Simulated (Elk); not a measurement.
# In3As (Pm-3m) in Elk: reference runs, part 2 of 2

Elk 11.2.3 (patched build).

### Step 3. Single point, PBEsol (atoms moved at random, drawn with an rms of 0.05 Å)

elk.in reads:

```
tasks
  0

xctype
  22

rgkmax
  10.0

gmaxvr
  20.0

lmaxapw
  10

lmaxo
  10

nrmtscf
  1.5

nxlo
  2

lorbcnd
  .true.

nempty
  8

epspot
  1e-06

epsengy
  1e-05

maxscl
  120

stype
  3

swidth
  0.001837466

tforce
  .true.

sppath
  './'

avec
  8.82819763162 0.00000000000 0.00000000000
  0.00000000000 8.82819763162 0.00000000000
  0.00000000000 0.00000000000 8.82819763162

atoms
  2
  'In.in'
  3
  0.5028690000 0.4979900000 -0.0089040000   0.000 0.000 0.000
  0.4937360000 -0.0117320000 0.4955530000   0.000 0.000 0.000
  -0.0097910000 0.4974800000 0.5102530000   0.000 0.000 0.000
  'As.in'
  1
  -0.0010710000 0.0083410000 -0.0029350000   0.000 0.000 0.000

ngridk
  6 6 6
```

In.in reads:

```
 'In'                                       : spsymb
 'indium'                                   : spname
  -49.0000                                  : spzn
   209300.4102                              : spmass
  0.285714E-06    2.6000    54.7600    600    : rminsp, rmt, rmaxsp, nrmt
  16                                        : nstsp
   1   0   1   2.00000  T                   : nsp, lsp, ksp, occsp, spcore
   2   0   1   2.00000  T
   2   1   1   2.00000  T
   2   1   2   4.00000  T
   3   0   1   2.00000  T
   3   1   1   2.00000  T
   3   1   2   4.00000  T
   3   2   2   4.00000  T
   3   2   3   6.00000  T
   4   0   1   2.00000  T
   4   1   1   2.00000  F
   4   1   2   4.00000  F
   4   2   2   4.00000  F
   4   2   3   6.00000  F
   5   0   1   2.00000  F
   5   1   1   1.00000  F
   1                                        : apword
    0.1500   0  F                           : apwe0, apwdm, apwve
   0                                        : nlx
   5                                        : nlorb
   0   2                                    : lorbl, lorbord
    0.1500   0  F                           : lorbe0, lorbdm, lorbve
    0.1500   1  F
   1   2                                    : lorbl, lorbord
    0.1500   0  F                           : lorbe0, lorbdm, lorbve
    0.1500   1  F
   2   2                                    : lorbl, lorbord
    0.1500   0  F                           : lorbe0, lorbdm, lorbve
    0.1500   1  F
   1   2                                    : lorbl, lorbord
    0.1500   0  F                           : lorbe0, lorbdm, lorbve
   -2.7840   0  T
   2   2                                    : lorbl, lorbord
    0.1500   0  F                           : lorbe0, lorbdm, lorbve
   -0.6687   0  T
```

As.in reads:

```
 'As'                                       : spsymb
 'arsenic'                                  : spname
  -33.0000                                  : spzn
   136573.7220                              : spmass
  0.348155E-06    2.4000    44.7786    500    : rminsp, rmt, rmaxsp, nrmt
  12                                        : nstsp
   1   0   1   2.00000  T                   : nsp, lsp, ksp, occsp, spcore
   2   0   1   2.00000  T
   2   1   1   2.00000  T
   2   1   2   4.00000  T
   3   0   1   2.00000  T
   3   1   1   2.00000  T
   3   1   2   4.00000  T
   3   2   2   4.00000  F
   3   2   3   6.00000  F
   4   0   1   2.00000  F
   4   1   1   1.00000  F
   4   1   2   2.00000  F
   1                                        : apword
    0.1500   0  F                           : apwe0, apwdm, apwve
   0                                        : nlx
   5                                        : nlorb
   0   2                                    : lorbl, lorbord
    0.1500   0  F                           : lorbe0, lorbdm, lorbve
    0.1500   1  F
   1   2                                    : lorbl, lorbord
    0.1500   0  F                           : lorbe0, lorbdm, lorbve
    0.1500   1  F
   2   2                                    : lorbl, lorbord
    0.1500   0  F                           : lorbe0, lorbdm, lorbve
    0.1500   1  F
   2   2                                    : lorbl, lorbord
    0.1500   0  F                           : lorbe0, lorbdm, lorbve
   -1.4917   0  T
   0   2                                    : lorbl, lorbord
    0.1500   0  F                           : lorbe0, lorbdm, lorbve
   -0.5401   0  T
```

Potentials or basis: APW+lo converged.

On the command line:

```sh
$ OMP_NUM_THREADS=4 elk
```

INFO.OUT:

```text
┌─────────────────────────┐
│ Elk code version 11.2.3 │
└─────────────────────────┘

All units are atomic (Hartree, Bohr, etc.)

┌─────────────────────────────────────────────────┐
│ Ground-state run starting from atomic densities │
└─────────────────────────────────────────────────┘

Lattice vectors :
   8.828197632       0.000000000       0.000000000
   0.000000000       8.828197632       0.000000000
   0.000000000       0.000000000       8.828197632

Reciprocal lattice vectors :
  0.7117177899       0.000000000       0.000000000
   0.000000000      0.7117177899       0.000000000
   0.000000000       0.000000000      0.7117177899

Unit cell volume      :    688.0438870
Brillouin zone volume :   0.3605151039

Muffin-tin inner radius fraction :   0.1000000000E-01

Nuclei treated as point charges
[... 280 lines left out ...]
   atom 2                    :    47.27961958     (  0.1282700427E-03)
   atom 3                    :    47.28161336     (  0.1282980018E-03)
  species : 2 (As)
   atom 1                    :    31.24988832     (  0.1396756610E-03)
 total in muffin-tins        :    173.0922975
 total calculated charge     :    179.9994754
 total charge                :    180.0000000
 error                       :   0.5245977985E-03

┌──────────────────────────────┐
│ Self-consistent loop stopped │
└──────────────────────────────┘

Warning : core states of species 1 leak from the muffin-tin :   0.1282980018E-03

Warning : core states of species 2 leak from the muffin-tin :   0.1396756610E-03

Wrote STATE.OUT

Warning : forces can be off the total's slope at a low rgkmax or by a GGA

Forces :
 species :    1 (In)
  atom :    1
   Hellmann-Feynman          :     0.00929887    0.01980803   -0.01756629
   IBS                       :    -0.01062560   -0.02120820    0.02045582
   total force               :    -0.00132673   -0.00140017    0.00288953
   total magnitude           :     0.00347420
  atom :    2
   Hellmann-Feynman          :     0.01044827    0.00462047    0.00838476
   IBS                       :    -0.01140878   -0.00337922   -0.00973274
   total force               :    -0.00096051    0.00124125   -0.00134798
   total magnitude           :     0.00206890
  atom :    3
   Hellmann-Feynman          :    -0.00836178    0.02129780    0.00597390
   IBS                       :     0.01000700   -0.02265329   -0.00779313
   total force               :     0.00164522   -0.00135549   -0.00181923
   total magnitude           :     0.00280244
 species :    2 (As)
  atom :    1
   Hellmann-Feynman          :    -0.00388828   -0.02286028    0.00621612
   IBS                       :     0.00453030    0.02437469   -0.00593844
   total force               :     0.00064202    0.00151441    0.00027768
   total magnitude           :     0.00166815
```

EQATOMS.OUT:

```text
Species :    1 (In)
 atom    1 is equivalent to atom(s)
   1
 atom    2 is equivalent to atom(s)
   2
 atom    3 is equivalent to atom(s)
   3

Species :    2 (As)
 atom    1 is equivalent to atom(s)
   1
```

Hardware: 4 threads of Arm Neoverse V2, shared host.

What came out:

```yaml
Free_energy: -541541.9139 eV
Largest_force: 0.179 eV/Å
Band_gap_on_the_k_mesh: none (metal or under the smearing width)
Density_of_states_at_the_Fermi_level: 1.69 states/eV per cell
```

Forces in eV/Å, atoms in the order of the input:
```
In  -0.068 -0.072  0.149
In  -0.049  0.064 -0.069
In   0.085 -0.070 -0.094
As   0.033  0.078  0.014
```

